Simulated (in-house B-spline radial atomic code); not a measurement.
# Ge²⁺: highest level by several methods

In exact Kohn-Sham theory the highest occupied level equals minus the energy to remove an electron. How near do common methods come for Ge²⁺?

The numbers are computed with in-house B-spline radial atomic code version 1 (Dirac-Coulomb, several functionals; spherical all-electron atom at the radial basis limit), except any that are marked as measured or tabulated.

## (1) The atom as given

```
element       : germanium (Z = 32)
charge        : +2
electrons     : 30
configuration : [Ar] 3d10 4s2
nucleus       : Fermi, rms radius 4.074 fm
```

The outer shells:

[Ar] 3d10 4s2
```
[Ar] core
3d [↑↓][↑↓][↑↓][↑↓][↑↓]
4s [↑↓]
```

## (2) PBE0

The run's settings:

```ini
Z = 32
electrons = 30.0
configuration = [Ar] 3d10 4s2
hamiltonian = dirac
method = pbe0
spin_polarised = False
nucleus = fermi
rms_radius = 4.0742
mass_number = 74
atomic_mass = 73.92117776
speed_of_light = 137.035999084
```

## (3) PBE

Settings: those of step 2 with these lines changed.

```diff
@@ -4,3 +4,3 @@
 hamiltonian = dirac
-method = pbe0
+method = pbe,pbe
 spin_polarised = False
```

## (4) relativistic LDA

Settings: those of step 3 with these lines changed.

```diff
@@ -4,3 +4,3 @@
 hamiltonian = dirac
-method = pbe,pbe
+method = lda_x_rel,vwn
 spin_polarised = False
```

Before running: The tabulated ionisation energy is 34.0576 ± 0.0012 eV (measured; NIST Atomic Spectra Database). What does each method give, and which comes nearest?

**Answer**, as computed:

| method | rung | total energy (hartree) | −ε highest (eV) | −ε less tabulated (eV) |
| --- | --- | --- | --- | --- |
| relativistic LDA | LDA | -2093.1869 | 29.598 (4s1/2) | -4.460 |
| PBE | GGA | -2098.0786 | 29.246 (4s1/2) | -4.811 |
| PBE0 | global hybrid | -2098.0817 | 30.277 (4s1/2) | -3.780 |

Tables give 34.0576 ± 0.0012 eV (measured; NIST Atomic Spectra Database) for the ionisation energy. PBE0 misses by -3.780 eV, the least, and PBE by -4.811 eV (14 %), the most. Mean absolute error by rung (exchange-only levels left out): LDA 4.46 eV, GGA 4.81 eV, global hybrid 3.78 eV. Every semilocal functional puts the level too high: its potential dies off too fast far from the nucleus, because each electron partly repels itself. A difference of total energies usually does far better than −ε.

**Sources of the measured values.**

NIST Atomic Spectra Database reports: ionisation energy of Ge²⁺ 34.0576 eV.

Run times: 3 timed runs behind this took 0.99 to 1.2 s of wall time each, on one thread (processor not recorded).
